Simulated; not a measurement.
# Excited configurations of U²⁸⁺

How tightly is the outer electron of U²⁸⁺ held in higher orbitals? Ground state, ion and excited configurations are run in turn.

The numbers are computed with a radial shooting solver on a logarithmic mesh, Libxc functionals (Dirac Kohn-Sham, LDA (Slater exchange, Perdew-Wang correlation), spin-unpolarised, spherical densities, point nucleus; open shells are shared between the two j in proportion to 2j + 1), except any that are marked as measured or tabulated.

### 1 The system

```
element       : uranium (Z = 92)
charge        : +28
electrons     : 64
configuration : [Kr] 4d10 4f14 5s2 5p2
```

Outer shells as boxes (Hund's rule):

U²⁸⁺
```
[Kr] core
4d [↑↓][↑↓][↑↓][↑↓][↑↓]
4f [↑↓][↑↓][↑↓][↑↓][↑↓][↑↓][↑↓]
5s [↑↓]
5p [↑ ][↑ ][  ]
```

In the logs a row gives level, spin channel, occupation and eigenvalue; Etot, Ekin, Encl (electron-nucleus), Eh (Hartree) and Exc are energies, all in hartree; err is the last residual, it the number of iterations.

### 2 Ground configuration: [Kr] 4d10 4f14 5s2 5p2

Input:

```text
Z 92
configuration [Kr] 4d10 4f14 5s2 5p2
relativity Dirac
functional lda,pw
spin unpolarised
j_filling average
nucleus point
c 137.035999084
```

Standard output:

```text
1s1/2   1   2.0000       -4282.42895395
2s1/2   1   2.0000        -822.77118141
2p1/2   1   2.0000        -794.49808101
2p3/2   1   4.0000        -653.80364422
3s1/2   1   2.0000        -228.09378106
3p1/2   1   2.0000        -215.26982202
3p3/2   1   4.0000        -182.76415141
3d3/2   1   4.0000        -162.49860521
3d5/2   1   6.0000        -155.88766381
4s1/2   1   2.0000         -77.77591678
4p1/2   1   2.0000         -71.98940150
4p3/2   1   4.0000         -63.34938016
4d3/2   1   4.0000         -54.13297394
4d5/2   1   6.0000         -52.52063756
4f5/2   1   6.0000         -40.40594954
4f7/2   1   8.0000         -39.97318569
5s1/2   1   2.0000         -35.79682237
5p1/2   1   0.6667         -33.35525517
5p3/2   1   1.3333         -30.71321448
Etot -27734.678675121555
Ekin 34090.68893693494
Encl -69869.1506170404
Eh 8478.211168218506
Exc -434.42816323459607
err 8.045608400026537e-09
it 14
```

Highest occupied level: 5p3/2 at -835.75 eV.

From the orbitals of this run (lengths in bohr):

```tsv
level	occupation	energy (eV)	<r>	outermost maximum (interpolated)	90 % within	nodes
4p3/2	4	-1723.8	0.3511	0.334	0.506	2
4d3/2	4	-1473.0	0.3461	0.321	0.511	1
4d5/2	6	-1429.2	0.3564	0.330	0.525	1
4f5/2	6	-1099.5	0.3405	0.279	0.523	0
4f7/2	8	-1087.7	0.3453	0.283	0.530	0
5s1/2	2	-974.08	0.6192	0.609	0.864	4
5p1/2	0.666667	-907.64	0.6329	0.621	0.888	3
5p3/2	1.33333	-835.75	0.6856	0.678	0.959	3
```

The radial density on a logarithmic grid:

```tsv
r (bohr)	4πr²ρ (e/bohr)
0.000712	14.84
0.00105	24.89
0.00156	40.50
0.00231	62.99
0.00344	92.35
0.00510	121.9
0.00754	140.8
0.0112	138.7
0.0165	125.5
0.0246	137.1
0.0365	172.8
0.0540	164.1
0.0799	143.2
0.118	171.4
0.175	121.1
0.261	115.6
0.386	90.35
0.572	27.45
0.846	5.307
1.25	0.1714
```

### 3 The ion: [Kr] 4d10 4f14 5s2 5p1

Input:

```text
Z 92
configuration [Kr] 4d10 4f14 5s2 5p1
relativity Dirac
functional lda,pw
spin unpolarised
j_filling average
nucleus point
c 137.035999084
```

Standard output:

```text
1s1/2   1   2.0000       -4284.21061482
2s1/2   1   2.0000        -824.46414748
2p1/2   1   2.0000        -796.20959210
2p3/2   1   4.0000        -655.49785190
3s1/2   1   2.0000        -229.70694357
3p1/2   1   2.0000        -216.88990763
3p3/2   1   4.0000        -184.37245070
3d3/2   1   4.0000        -164.11787319
3d5/2   1   6.0000        -157.50316321
4s1/2   1   2.0000         -79.30607830
4p1/2   1   2.0000         -73.52070063
4p3/2   1   4.0000         -64.86206860
4d3/2   1   4.0000         -55.64669315
4d5/2   1   6.0000         -54.02851331
4f5/2   1   6.0000         -41.91771328
4f7/2   1   8.0000         -41.48229048
5s1/2   1   2.0000         -37.09609844
5p1/2   1   0.3333         -34.64104396
5p3/2   1   0.6667         -31.94666468
Etot -27702.4597669948
Ekin 34055.15792730503
Encl -69703.448178004
Eh 8378.548353404654
Exc -432.71786970049425
err 5.935378141047156e-09
it 14
```

E − E(step 2, ground configuration: [Kr] 4d10 4f14 5s2 5p2) = +876.721 eV. The top filled level is 5p3/2, -869.31 eV.

### 4 Outer electron in 5d: [Kr] 4d10 4f14 5s2 5p1 5d1

Input:

```text
Z 92
configuration [Kr] 4d10 4f14 5s2 5p1 5d1
relativity Dirac
functional lda,pw
spin unpolarised
j_filling average
nucleus point
c 137.035999084
```

Standard output:

```text
1s1/2   1   2.0000       -4282.60574304
2s1/2   1   2.0000        -822.86820379
2p1/2   1   2.0000        -794.60760467
2p3/2   1   4.0000        -653.90132202
3s1/2   1   2.0000        -228.18385934
3p1/2   1   2.0000        -215.36096257
3p3/2   1   4.0000        -182.85439376
3d3/2   1   4.0000        -162.58415388
3d5/2   1   6.0000        -155.97329407
4s1/2   1   2.0000         -77.86343439
4p1/2   1   2.0000         -72.07703792
4p3/2   1   4.0000         -63.43550778
4d3/2   1   4.0000         -54.21778786
4d5/2   1   6.0000         -52.60492677
4f5/2   1   6.0000         -40.49052287
4f7/2   1   8.0000         -40.05755262
5s1/2   1   2.0000         -35.85479543
5p1/2   1   0.3333         -33.41203505
5p3/2   1   0.6667         -30.76516802
5d3/2   1   0.4000         -26.93940895
5d5/2   1   0.6000         -26.44673536
Etot -27729.67722173585
Ekin 34082.27893406892
Encl -69850.20145667515
Eh 8472.462079111567
Exc -434.21677824119064
err 7.66625399619895e-09
it 14
```

Energy against step 2 (ground configuration: [Kr] 4d10 4f14 5s2 5p2): +136.096 eV. The top filled level is 5d5/2, -719.65 eV.

### 5 Outer electron in 5f: [Kr] 4d10 4f14 5s2 5p1 5f1

Input:

```text
Z 92
configuration [Kr] 4d10 4f14 5s2 5p1 5f1
relativity Dirac
functional lda,pw
spin unpolarised
j_filling average
nucleus point
c 137.035999084
```

Standard output:

```text
1s1/2   1   2.0000       -4282.77910697
2s1/2   1   2.0000        -823.01799544
2p1/2   1   2.0000        -794.76680564
2p3/2   1   4.0000        -654.05195310
3s1/2   1   2.0000        -228.25987121
3p1/2   1   2.0000        -215.44137600
3p3/2   1   4.0000        -182.92905112
3d3/2   1   4.0000        -162.66864866
3d5/2   1   6.0000        -156.05484954
4s1/2   1   2.0000         -77.93752642
4p1/2   1   2.0000         -72.15152377
4p3/2   1   4.0000         -63.50949604
4d3/2   1   4.0000         -54.29218961
4d5/2   1   6.0000         -52.67891280
4f5/2   1   6.0000         -40.55775763
4f7/2   1   8.0000         -40.12478491
5s1/2   1   2.0000         -35.90775919
5p1/2   1   0.3333         -33.46408104
5p3/2   1   0.6667         -30.81322657
5f5/2   1   0.4286         -21.82336424
5f7/2   1   0.5714         -21.69572008
Etot -27724.739141665617
Ekin 34076.82070436013
Encl -69834.45714503045
Eh 8466.914888681644
Exc -434.0175896769406
err 7.748192616166884e-09
it 14
```

E − E(step 2, ground configuration: [Kr] 4d10 4f14 5s2 5p2) = +270.468 eV. Highest occupied level: 5f7/2 at -590.37 eV.

### 6 Outer electron in 6s: [Kr] 4d10 4f14 5s2 5p1 6s1

Input:

```text
Z 92
configuration [Kr] 4d10 4f14 5s2 5p1 6s1
relativity Dirac
functional lda,pw
spin unpolarised
j_filling average
nucleus point
c 137.035999084
```

Standard output:

```text
1s1/2   1   2.0000       -4283.01085534
2s1/2   1   2.0000        -823.30663805
2p1/2   1   2.0000        -795.04540664
2p3/2   1   4.0000        -654.34089123
3s1/2   1   2.0000        -228.58431781
3p1/2   1   2.0000        -215.76439896
3p3/2   1   4.0000        -183.25232594
3d3/2   1   4.0000        -162.99256936
3d5/2   1   6.0000        -156.37952818
4s1/2   1   2.0000         -78.22237787
4p1/2   1   2.0000         -72.43652051
4p3/2   1   4.0000         -63.78633170
4d3/2   1   4.0000         -54.57029159
4d5/2   1   6.0000         -52.95469398
4f5/2   1   6.0000         -40.84167736
4f7/2   1   8.0000         -40.40743538
5s1/2   1   2.0000         -36.11054406
5p1/2   1   0.3333         -33.66264458
5p3/2   1   0.6667         -30.99572264
6s1/2   1   1.0000         -21.02959655
Etot -27723.86015845093
Ekin 34080.70017656934
Encl -69819.41095520795
Eh 8448.470080443201
Exc -433.6194602555248
err 6.1314434272457366e-09
it 14
```

Energy against step 2 (ground configuration: [Kr] 4d10 4f14 5s2 5p2): +294.387 eV. The top filled level is 6s1/2, -572.24 eV.

### 7 Outer electron in 6p: [Kr] 4d10 4f14 5s2 5p1 6p1

Input:

```text
Z 92
configuration [Kr] 4d10 4f14 5s2 5p1 6p1
relativity Dirac
functional lda,pw
spin unpolarised
j_filling average
nucleus point
c 137.035999084
```

Standard output:

```text
1s1/2   1   2.0000       -4283.06857653
2s1/2   1   2.0000        -823.36239430
2p1/2   1   2.0000        -795.09940076
2p3/2   1   4.0000        -654.39553785
3s1/2   1   2.0000        -228.64192437
3p1/2   1   2.0000        -215.82169359
3p3/2   1   4.0000        -183.30971379
3d3/2   1   4.0000        -163.04999910
3d5/2   1   6.0000        -156.43703496
4s1/2   1   2.0000         -78.27913035
4p1/2   1   2.0000         -72.49319327
4p3/2   1   4.0000         -63.84253453
4d3/2   1   4.0000         -54.62651164
4d5/2   1   6.0000         -53.01076535
4f5/2   1   6.0000         -40.89799429
4f7/2   1   8.0000         -40.46367729
5s1/2   1   2.0000         -36.15723799
5p1/2   1   0.3333         -33.70824725
5p3/2   1   0.6667         -31.03742570
6p1/2   1   0.3333         -19.88231550
6p3/2   1   0.6667         -18.69353250
Etot -27721.88964912364
Ekin 34076.1039162682
Encl -69809.33990629952
Eh 8444.890097680804
Exc -433.5437567731283
err 7.089309828737439e-09
it 14
```

Energy against step 2 (ground configuration: [Kr] 4d10 4f14 5s2 5p2): +348.007 eV. 6p3/2 is the highest filled level (-508.68 eV).

### 8 Outer electron in 6d: [Kr] 4d10 4f14 5s2 5p1 6d1

Input:

```text
Z 92
configuration [Kr] 4d10 4f14 5s2 5p1 6d1
relativity Dirac
functional lda,pw
spin unpolarised
j_filling average
nucleus point
c 137.035999084
```

Standard output:

```text
1s1/2   1   2.0000       -4283.16593148
2s1/2   1   2.0000        -823.42437753
2p1/2   1   2.0000        -795.16680991
2p3/2   1   4.0000        -654.45779133
3s1/2   1   2.0000        -228.70217514
3p1/2   1   2.0000        -215.88232050
3p3/2   1   4.0000        -183.37012617
3d3/2   1   4.0000        -163.10806203
3d5/2   1   6.0000        -156.49520353
4s1/2   1   2.0000         -78.33964232
4p1/2   1   2.0000         -72.55376423
4p3/2   1   4.0000         -63.90285122
4d3/2   1   4.0000         -54.68627931
4d5/2   1   6.0000         -53.07045379
4f5/2   1   6.0000         -40.95780069
4f7/2   1   8.0000         -40.52345833
5s1/2   1   2.0000         -36.20965952
5p1/2   1   0.3333         -33.75962494
5p3/2   1   0.6667         -31.08489756
6d3/2   1   0.4000         -16.84412222
6d5/2   1   0.6000         -16.61161891
Etot -27719.472411118575
Ekin 34072.17408804788
Encl -69799.17777254987
Eh 8440.992982204301
Exc -433.4617088208904
err 8.232359253760039e-09
it 14
```

E − E(step 2, ground configuration: [Kr] 4d10 4f14 5s2 5p2) = +413.784 eV. 6d5/2 is the highest filled level (-452.03 eV).

### 9 Outer electron in 6f: [Kr] 4d10 4f14 5s2 5p1 6f1

Input:

```text
Z 92
configuration [Kr] 4d10 4f14 5s2 5p1 6f1
relativity Dirac
functional lda,pw
spin unpolarised
j_filling average
nucleus point
c 137.035999084
```

Standard output:

```text
1s1/2   1   2.0000       -4283.25973377
2s1/2   1   2.0000        -823.50662664
2p1/2   1   2.0000        -795.25359706
2p3/2   1   4.0000        -654.54046231
3s1/2   1   2.0000        -228.75096043
3p1/2   1   2.0000        -215.93297888
3p3/2   1   4.0000        -183.41846887
3d3/2   1   4.0000        -163.16045510
3d5/2   1   6.0000        -156.54631197
4s1/2   1   2.0000         -78.38921977
4p1/2   1   2.0000         -72.60354075
4p3/2   1   4.0000         -63.95272861
4d3/2   1   4.0000         -54.73641059
4d5/2   1   6.0000         -53.12051743
4f5/2   1   6.0000         -41.00481509
4f7/2   1   8.0000         -40.57053863
5s1/2   1   2.0000         -36.25608355
5p1/2   1   0.3333         -33.80543449
5p3/2   1   0.6667         -31.12823584
6f5/2   1   0.4286         -14.34443934
6f7/2   1   0.5714         -14.28002026
Etot -27717.049309620546
Ekin 34069.49048789167
Encl -69790.63090694859
Eh 8437.48532131175
Exc -433.3942118753803
err 8.832364676817565e-09
it 14
```

E − E(step 2, ground configuration: [Kr] 4d10 4f14 5s2 5p2) = +479.719 eV. The top filled level is 6f7/2, -388.58 eV.

### 10 Outer electron in 7s: [Kr] 4d10 4f14 5s2 5p1 7s1

Input:

```text
Z 92
configuration [Kr] 4d10 4f14 5s2 5p1 7s1
relativity Dirac
functional lda,pw
spin unpolarised
j_filling average
nucleus point
c 137.035999084
```

Standard output:

```text
1s1/2   1   2.0000       -4283.37993829
2s1/2   1   2.0000        -823.65619671
2p1/2   1   2.0000        -795.39804020
2p3/2   1   4.0000        -654.69019266
3s1/2   1   2.0000        -228.91783885
3p1/2   1   2.0000        -216.09924360
3p3/2   1   4.0000        -183.58469948
3d3/2   1   4.0000        -163.32731470
3d5/2   1   6.0000        -156.71350730
4s1/2   1   2.0000         -78.53781967
4p1/2   1   2.0000         -72.75217754
4p3/2   1   4.0000         -64.09795714
4d3/2   1   4.0000         -54.88221064
4d5/2   1   6.0000         -53.26537364
4f5/2   1   6.0000         -41.15338999
4f7/2   1   8.0000         -40.71858131
5s1/2   1   2.0000         -36.37675647
5p1/2   1   0.3333         -33.92475945
5p3/2   1   0.6667         -31.24224608
7s1/2   1   1.0000         -13.96086401
Etot -27716.649338223546
Ekin 34071.56972602902
Encl -69782.85889392406
Eh 8427.898684339896
Exc -433.2588546684008
err 8.330259078285323e-09
it 14
```

E − E(step 2, ground configuration: [Kr] 4d10 4f14 5s2 5p2) = +490.603 eV. The top filled level is 7s1/2, -379.89 eV.

### 11 Outer electron in 7p: [Kr] 4d10 4f14 5s2 5p1 7p1

Input:

```text
Z 92
configuration [Kr] 4d10 4f14 5s2 5p1 7p1
relativity Dirac
functional lda,pw
spin unpolarised
j_filling average
nucleus point
c 137.035999084
```

Standard output:

```text
1s1/2   1   2.0000       -4283.41571393
2s1/2   1   2.0000        -823.69136402
2p1/2   1   2.0000        -795.43217093
2p3/2   1   4.0000        -654.72476029
3s1/2   1   2.0000        -228.95441118
3p1/2   1   2.0000        -216.13561414
3p3/2   1   4.0000        -183.62118065
3d3/2   1   4.0000        -163.36376122
3d5/2   1   6.0000        -156.75001472
4s1/2   1   2.0000         -78.57438399
4p1/2   1   2.0000         -72.78869440
4p3/2   1   4.0000         -64.13432719
4d3/2   1   4.0000         -54.91858516
4d5/2   1   6.0000         -53.30170178
4f5/2   1   6.0000         -41.18983413
4f7/2   1   8.0000         -40.75500165
5s1/2   1   2.0000         -36.41017078
5p1/2   1   0.3333         -33.95798168
5p3/2   1   0.6667         -31.27477166
7p1/2   1   0.3333         -13.32071287
7p3/2   1   0.6667         -12.67407758
Etot -27715.56410093136
Ekin 34069.09204305422
Encl -69777.035070647
Eh 8425.60413490172
Exc -433.2252082402888
err 8.63217327227463e-09
it 14
```

E − E(step 2, ground configuration: [Kr] 4d10 4f14 5s2 5p2) = +520.134 eV. The top filled level is 7p3/2, -344.88 eV.

### 12 Outer electron in 7d: [Kr] 4d10 4f14 5s2 5p1 7d1

Input:

```text
Z 92
configuration [Kr] 4d10 4f14 5s2 5p1 7d1
relativity Dirac
functional lda,pw
spin unpolarised
j_filling average
nucleus point
c 137.035999084
```

Standard output:

```text
1s1/2   1   2.0000       -4283.47396666
2s1/2   1   2.0000        -823.73043201
2p1/2   1   2.0000        -795.47413377
2p3/2   1   4.0000        -654.76396702
3s1/2   1   2.0000        -228.99314162
3p1/2   1   2.0000        -216.17450320
3p3/2   1   4.0000        -183.66004131
3d3/2   1   4.0000        -163.40121977
3d5/2   1   6.0000        -156.78756252
4s1/2   1   2.0000         -78.61390328
4p1/2   1   2.0000         -72.82824021
4p3/2   1   4.0000         -64.17386692
4d3/2   1   4.0000         -54.95781151
4d5/2   1   6.0000         -53.34092674
4f5/2   1   6.0000         -41.22910131
4f7/2   1   8.0000         -40.79427501
5s1/2   1   2.0000         -36.44745743
5p1/2   1   0.3333         -33.99508663
5p3/2   1   0.6667         -31.31115825
7d3/2   1   0.4000         -11.62348267
7d5/2   1   0.6000         -11.49186126
Etot -27714.202739682656
Ekin 34066.90872854184
Encl -69771.00912115448
Eh 8423.085007449887
Exc -433.18735451990824
err 8.984358837069465e-09
it 14
```

E − E(step 2, ground configuration: [Kr] 4d10 4f14 5s2 5p2) = +557.179 eV. Highest occupied level: 7d5/2 at -312.71 eV.

### 13 Outer electron in 7f: [Kr] 4d10 4f14 5s2 5p1 7f1

Input:

```text
Z 92
configuration [Kr] 4d10 4f14 5s2 5p1 7f1
relativity Dirac
functional lda,pw
spin unpolarised
j_filling average
nucleus point
c 137.035999084
```

Standard output:

```text
1s1/2   1   2.0000       -4283.52983978
2s1/2   1   2.0000        -823.77953050
2p1/2   1   2.0000        -795.52585115
2p3/2   1   4.0000        -654.81331330
3s1/2   1   2.0000        -229.02369210
3p1/2   1   2.0000        -216.20604823
3p3/2   1   4.0000        -183.69041214
3d3/2   1   4.0000        -163.43368256
3d5/2   1   6.0000        -156.81933180
4s1/2   1   2.0000         -78.64565584
4p1/2   1   2.0000         -72.86010497
4p3/2   1   4.0000         -64.20592298
4d3/2   1   4.0000         -54.99000534
4d5/2   1   6.0000         -53.37312353
4f5/2   1   6.0000         -41.25955853
4f7/2   1   8.0000         -40.82479104
5s1/2   1   2.0000         -36.47932026
5p1/2   1   0.3333         -34.02687154
5p3/2   1   0.6667         -31.34257392
7f5/2   1   0.4286         -10.19185936
7f7/2   1   0.5714         -10.15364496
Etot -27712.813694467626
Ekin 34065.363349905965
Encl -69765.90547350128
Eh 8420.883737725318
Exc -433.15530859763294
err 1.0582151042178249e-08
it 14
```

E − E(step 2, ground configuration: [Kr] 4d10 4f14 5s2 5p2) = +594.976 eV. The top filled level is 7f7/2, -276.29 eV.

### 14 Summary of results

```tsv
outer orbital	excitation (eV)	binding (eV)	n*	quantum defect	<r> (bohr)
5d	136.10	740.62	3.931	1.069	0.7292
5f	270.47	606.25	4.344	0.656	0.7815
6s	294.39	582.33	4.433	1.567	1.031
6p	348.01	528.71	4.652	1.348	1.126
6d	413.78	462.94	4.972	1.028	1.203
6f	479.72	397.00	5.369	0.631	1.297
7s	490.60	386.12	5.444	1.556	1.546
7p	520.13	356.59	5.665	1.335	1.668
7d	557.18	319.54	5.984	1.016	1.775
7f	594.98	281.74	6.373	0.627	1.907
```

In words: Binding is E(ion) − E, and n* = 29/√(2·binding) in atomic units. The Δ-SCF energy to the ion that was run is 876.72 eV (NIST's first ionisation energy, to the ion's ground state: 930 eV, theoretical). Mean quantum defects: d 1.04, f 0.64, s 1.56, p 1.34. Self-interaction in the functional shifts them, so they are the method's values and not measured ones. Spin polarisation and multiplet splitting are left out, so open shells lie too high by an amount that depends on their filling. Sharing an open shell by 2j + 1 raises it above the true ground level by a part of the spin-orbit splitting, which enters the differences from NIST.

Timing: 12 timed runs behind this needed 0.16 to 0.18 s of wall time each (median 0.17 s), on one thread (processor not recorded).
